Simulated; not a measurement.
# InO: a listed cell, distorted in several ways

How do energy, forces, pressure and gap of InO change under further strains and shifts, swapped elements, distortions that keep the symmetry? Each case is one self-consistent run.

Computed with an electronic-structure code (DFT PBE, scalar-relativistic, plane waves, PAW, unless a step's input says otherwise).

1 further run of the same task is left out (it didn't finish).

### Step 1. The structure to begin with

It takes space group P-6m2 (No. 187, hexagonal). Conventional cell: a = 3.454 Å, b = 3.454 Å, c = 15.877 Å, α = 90.00°, β = 90.00°, γ = 120.00°. Around In (site symmetry 3m) lie 3 O at 2.15 Å. Around O (site symmetry 3m) lie 3 In at 2.15 Å.

Structure file:

```
In O
1.0
     3.45361    0.00000    0.00000
    -1.72681    2.99092    0.00000
     0.00000    0.00000   15.87710
In O
2 2
Direct
  0.66667 0.33333 0.59002
  0.66667 0.33333 0.40998
  0.00000 0.00000 0.63987
  0.00000 0.00000 0.36013
```

The structure comes from the Materials Project (structure only).

### Step 2. A change within the space group

The change: strain xx, yy, zz, yz, xz, xy = +0.6, +0.6, +6.6, +0.0, +0.0, +0.0 %; atoms moved by 0.03 Å root mean square, at most 0.03 Å.

Input file input.yaml:

```yaml
crystal:
  lattice:
    - [3.4756823935, 0.0, 0.0]
    - [-1.7378411968, 3.0100292483, 0.0]
    - [0.0, 0.0, 16.931180669]
  atoms:
    - { symbol: In, position: [0.66666667, 0.33333333, 0.592094939] }
    - { symbol: In, position: [0.66666667, 0.33333333, 0.407905061] }
    - { symbol: O, position: [0.0, 0.0, 0.6415520229] }
    - { symbol: O, position: [0.0, 0.0, 0.3584479771] }
basis:
  ecutwfc: 420
kpoints:
  mp_grid: { grid: [12, 12, 4] }
hamiltonian:
  xc: pbe
scf:
  occupations: { method: gaussian, width: 0.05 }
output:
  forces: true
  stress: true
  eigenvalues: true
```

Command:

```
$ dft run input.yaml --threads 1 --pin off --max-ram 1331MiB --backend cpu --events-out ev --progress --plain --runs-dir out
```

Log, shortened:

```text
Warning: RAYON_NUM_THREADS=1 ignored (pool sized by the plan → 1); use --threads N
[...]
Pseudopotentials: kind: paw
Pseudopotential: In, paw, valence charge 13, recommended cutoff 420 eV (normal), In.paw
Pseudopotential: O, paw, valence charge 6, recommended cutoff 420 eV (normal), O.paw
Functional definition: PBE
[...]
Crystal: 4 atoms, lattice volume = 177.132 Å³
Basis set: ecut = 420 eV, 3459 PW (Γ), exchange–correlation on 48×48×240 points (8 copies of the dense FFT grid, shifted against one another)
Bands: 23, of which v1, the nominal top of the filled ones, is band 19 counted from 1 (18 counted from 0)
Symmetry: 12 space group operations
Space group: P-6m2 (ITA 187), of the structure as read, at distance tolerance 5.6e-5 Å
k-points: 57 of 576 (time reversal used)
[...]
SCF iter   1: F=—  HF=-12329.800356 eV  |F-HF|=—  |Δ(HF+E_count)|=         —  Δρ=5.20e-3  dr2=6.28e-2  ethr=1.77e-3  ⟨swp⟩=7.2  Hψ=7190  notcnv=0
[...]
SCF iter   7: F=-12329.789955 eV  HF=-12329.789955 eV  |F-HF|=1.78e-7  |Δ(HF+E_count)|=   3.71e-7  Δρ=4.59e-6  dr2=3.65e-8  ethr=2.63e-10  ⟨swp⟩=7.3  Hψ=6367  notcnv=0
[...]
SCF converged after 7 iterations
Free energy (F): -12329.789955 eV
[...]
E sigma→0 (E₀):  -12329.789668 eV
Entropy (-TS):   -0.000575 eV (-0.144 meV/atom)
Fermi energy:    -0.729257 eV
[...]
--- Forces (eV/Å), atoms counted from 1 ---
  atom   1  In     0.00000000     0.00000000    -0.23307380
  atom   2  In     0.00000000     0.00000000     0.23307380
  atom   3  O     -0.00000000     0.00000000    -0.53442585
  atom   4  O      0.00000000     0.00000000     0.53442585
[...]
--- Stress (GPa, compression-positive) ---
       -1.477820      -0.000000      -0.000000
       -0.000000      -1.477820       0.000000
       -0.000000       0.000000      -2.975066
  P = ⅓ Tr σ = -1.9769 GPa (-19.769 kbar)
--- Band table (eV; the first three rows and the last of 57) ---
  k-point 0: bands = ["-18.4521", "-18.4427", "-14.4753", "-14.4753", "-14.4561", "-14.4561", "-14.3277", "-14.2188", "-14.2188", "-14.1397", "-14.1397", "-14.0756", "-6.3589", "-4.1491", "-2.6294", "-2.6294", "-2.6125", "-2.6125", "-1.6868", "-0.7613", "2.0621", "5.0134", "5.3169"]
[...]
```

It took 33 s on 1 thread of an x86-64 CPU, shared host; peak memory 0.5 GiB.

### Step 3. A change within the space group

The change: strain xx, yy, zz, yz, xz, xy = +4.6, +4.6, +1.6, +0.0, +0.0, +0.0 %; atoms moved by 0.15 Å root mean square, at most 0.19 Å.

Input file input.yaml:

```yaml
crystal:
  lattice:
    - [3.6131016866, 0.0, 0.0]
    - [-1.8065508434, 3.1290378471, 0.0]
    - [0.0, 0.0, 16.133991478]
  atoms:
    - { symbol: In, position: [0.66666667, 0.33333333, 0.5964401417] }
    - { symbol: In, position: [0.66666667, 0.33333333, 0.4035598583] }
    - { symbol: O, position: [0.0, 0.0, 0.6515848388] }
    - { symbol: O, position: [0.0, 0.0, 0.3484151612] }
basis:
  ecutwfc: 420
kpoints:
  mp_grid: { grid: [12, 12, 4] }
hamiltonian:
  xc: pbe
scf:
  occupations: { method: gaussian, width: 0.05 }
output:
  forces: true
  stress: true
  eigenvalues: true
```

Command:

```
$ dft run input.yaml --threads 1 --pin off --max-ram 1331MiB --backend cpu --events-out ev --progress --plain --runs-dir out
```

Log, shortened:

```text
Warning: RAYON_NUM_THREADS=1 ignored (pool sized by the plan → 1); use --threads N
[...]
[... 4 set-up lines as earlier in the session ...]
[...]
Crystal: 4 atoms, lattice volume = 182.403 Å³
Basis set: ecut = 420 eV, 3509 PW (Γ), exchange–correlation on 50×50×216 points (8 copies of the dense FFT grid, shifted against one another)
Bands: 23, of which v1, the nominal top of the filled ones, is band 19 counted from 1 (18 counted from 0)
[... 1 set-up line as earlier in the session ...]
Space group: P-6m2 (ITA 187), of the structure as read, at distance tolerance 5.7e-5 Å
k-points: 57 of 576 (time reversal used)
[...]
SCF iter   1: F=—  HF=-12329.395018 eV  |F-HF|=—  |Δ(HF+E_count)|=         —  Δρ=3.62e-3  dr2=2.63e-2  ethr=1.77e-3  ⟨swp⟩=7.3  Hψ=7143  notcnv=0
[...]
SCF iter   6: F=-12329.391534 eV  HF=-12329.391534 eV  |F-HF|=7.01e-8  |Δ(HF+E_count)|=   1.35e-6  Δρ=5.87e-6  dr2=7.27e-8  ethr=2.63e-10  ⟨swp⟩=6.1  Hψ=7427  notcnv=0
[...]
SCF converged after 6 iterations
Free energy (F): -12329.391534 eV
[...]
E sigma→0 (E₀):  -12329.391533 eV
Entropy (-TS):   -0.000001 eV (-0.000 meV/atom)
Fermi energy:    -1.170933 eV
[...]
--- Forces (eV/Å), atoms counted from 1 ---
  atom   1  In    -0.00000000     0.00000000     0.57761890
  atom   2  In    -0.00000000     0.00000000    -0.57761890
  atom   3  O     -0.00000000     0.00000000    -1.30430454
  atom   4  O     -0.00000000     0.00000000     1.30430454
[...]
--- Stress (GPa, compression-positive) ---
       -5.230759      -0.000000       0.000000
       -0.000000      -5.230759       0.000000
        0.000000       0.000000      -4.024736
  P = ⅓ Tr σ = -4.8288 GPa (-48.288 kbar)
--- Band table (eV; the first three rows and the last of 57) ---
[... band rows left out ...]
[...]
```

Wall time 33 s (1 thread of an x86-64 CPU, shared host); peak memory 0.5 GiB.

### Step 4. Changing settings: mixing.algorithm msr1, mixing.beta 0.9

input.yaml, as its differences from that of step 3:

```diff
@@ -18,5 +18,6 @@
   occupations: { method: gaussian, width: 0.05 }
+  mixing: { algorithm: msr1, beta: 0.9 }
 output:
   forces: true
+  eigenvalues: true
   stress: true
-  eigenvalues: true
```

Command:

```
$ dft run input.yaml --threads 1 --pin off --max-ram 1331MiB --backend cpu --events-out ev --progress --plain --runs-dir out
```

Log, shortened:

```text
Warning: RAYON_NUM_THREADS=1 ignored (pool sized by the plan → 1); use --threads N
[...]
[... 4 set-up lines as earlier in the session ...]
[...]
Crystal: 4 atoms, lattice volume = 182.403 Å³
Basis set: ecut = 420 eV, 3509 PW (Γ), exchange–correlation on 50×50×216 points (8 copies of the dense FFT grid, shifted against one another)
Bands: 23, of which v1, the nominal top of the filled ones, is band 19 counted from 1 (18 counted from 0)
[... 2 set-up lines as earlier in the session ...]
k-points: 57 of 576 (time reversal used)
[...]
SCF iter   1: F=—  HF=-12329.395018 eV  |F-HF|=—  |Δ(HF+E_count)|=         —  Δρ=3.62e-3  dr2=2.63e-2  ethr=1.77e-3  ⟨swp⟩=7.3  Hψ=7143  notcnv=0
[...]
SCF iter   6: F=-12329.391534 eV  HF=-12329.391534 eV  |F-HF|=5.00e-8  |Δ(HF+E_count)|=   3.96e-8  Δρ=5.34e-6  dr2=4.95e-8  ethr=2.63e-10  ⟨swp⟩=5.9  Hψ=7469  notcnv=0
[...]
SCF converged after 6 iterations
Free energy (F): -12329.391534 eV
[...]
E sigma→0 (E₀):  -12329.391533 eV
Entropy (-TS):   -0.000001 eV (-0.000 meV/atom)
Fermi energy:    -1.170814 eV
[...]
--- Forces (eV/Å), atoms counted from 1 ---
  atom   1  In     0.00000000     0.00000000     0.57756302
  atom   2  In     0.00000000     0.00000000    -0.57756302
  atom   3  O     -0.00000000     0.00000000    -1.30424457
  atom   4  O     -0.00000000     0.00000000     1.30424457
[...]
--- Stress (GPa, compression-positive) ---
       -5.230717      -0.000000       0.000000
       -0.000000      -5.230717       0.000000
        0.000000       0.000000      -4.024745
  P = ⅓ Tr σ = -4.8287 GPa (-48.287 kbar)
--- Band table (eV; the first three rows and the last of 57) ---
[... band rows left out ...]
[...]
```

It took 34 s on 1 thread of an x86-64 CPU, shared host; peak memory 0.49 GiB.

| run | ending | energy change | pressure (GPa) | gap (eV) | force (eV/Å) | cycles | time |
| --- | --- | --- | --- | --- | --- | --- | --- |
| step 3 | converged | 0 | -4.8 | 0.25 | 1.30 | 6 | 33 s |
| variant | converged | 0.0 meV/atom | -4.8 | 0.25 | 1.30 | 6 | 34 s |

Energy and cycle count are those of the reference, so the change (mixing) left the result and the number of cycles as they were.

### Step 5. A distortion that keeps the symmetry

The change: strain xx, yy, zz, yz, xz, xy = -2.7, -2.7, +3.3, +0.0, +0.0, +0.0 %; atoms moved by 0.10 Å root mean square, at most 0.12 Å.

Input file input.yaml:

```yaml
crystal:
  lattice:
    - [3.3590193193, 0.0, 0.0]
    - [-1.6795096597, 2.9089960623, 0.0]
    - [0.0, 0.0, 16.394852231]
  atoms:
    - { symbol: In, position: [0.66666667, 0.33333333, 0.5826523719] }
    - { symbol: In, position: [0.66666667, 0.33333333, 0.4173476281] }
    - { symbol: O, position: [0.0, 0.0, 0.6348627532] }
    - { symbol: O, position: [0.0, 0.0, 0.3651372468] }
basis:
  ecutwfc: 420
kpoints:
  mp_grid: { grid: [12, 12, 4] }
hamiltonian:
  xc: pbe
scf:
  occupations: { method: gaussian, width: 0.05 }
output:
  forces: true
  stress: true
  eigenvalues: true
```

Command:

```
$ dft run input.yaml --threads 1 --pin off --max-ram 1331MiB --backend cpu --events-out ev --progress --plain --runs-dir out
```

Log, shortened:

```text
Warning: RAYON_NUM_THREADS=1 ignored (pool sized by the plan → 1); use --threads N
[...]
[... 4 set-up lines as earlier in the session ...]
[...]
Crystal: 4 atoms, lattice volume = 160.200 Å³
Basis set: ecut = 420 eV, 3163 PW (Γ), exchange–correlation on 48×48×240 points (8 copies of the dense FFT grid, shifted against one another)
Bands: 23, of which v1, the nominal top of the filled ones, is band 19 counted from 1 (18 counted from 0)
[... 1 set-up line as earlier in the session ...]
Space group: P-6m2 (ITA 187), of the structure as read, at distance tolerance 5.4e-5 Å
k-points: 57 of 576 (time reversal used)
[...]
SCF iter   1: F=—  HF=-12329.839675 eV  |F-HF|=—  |Δ(HF+E_count)|=         —  Δρ=5.31e-3  dr2=6.03e-2  ethr=1.77e-3  ⟨swp⟩=7.5  Hψ=7430  notcnv=0
[...]
SCF iter   7: F=-12329.829230 eV  HF=-12329.829230 eV  |F-HF|=1.27e-8  |Δ(HF+E_count)|=   9.12e-7  Δρ=2.23e-6  dr2=5.78e-9  ethr=2.63e-10  ⟨swp⟩=8.3  Hψ=6619  notcnv=0
[...]
SCF converged after 7 iterations
Free energy (F): -12329.829230 eV
[...]
E sigma→0 (E₀):  -12329.829230 eV
Fermi energy:    -0.341807 eV
[...]
--- Forces (eV/Å), atoms counted from 1 ---
  atom   1  In    -0.00000000    -0.00000000     0.84220033
  atom   2  In    -0.00000000    -0.00000000    -0.84220033
  atom   3  O      0.00000000     0.00000000    -0.03677562
  atom   4  O      0.00000000     0.00000000     0.03677562
[...]
--- Stress (GPa, compression-positive) ---
        2.296401      -0.000000       0.000000
        0.000000       2.296401       0.000000
        0.000000       0.000000       2.119547
  P = ⅓ Tr σ = 2.2374 GPa (22.374 kbar)
--- Band table (eV; the first three rows and the last of 57) ---
[... band rows left out ...]
[...]
```

Wall time 32 s (1 thread of an x86-64 CPU, shared host); peak memory 0.48 GiB.

[end of part 1 of 2]
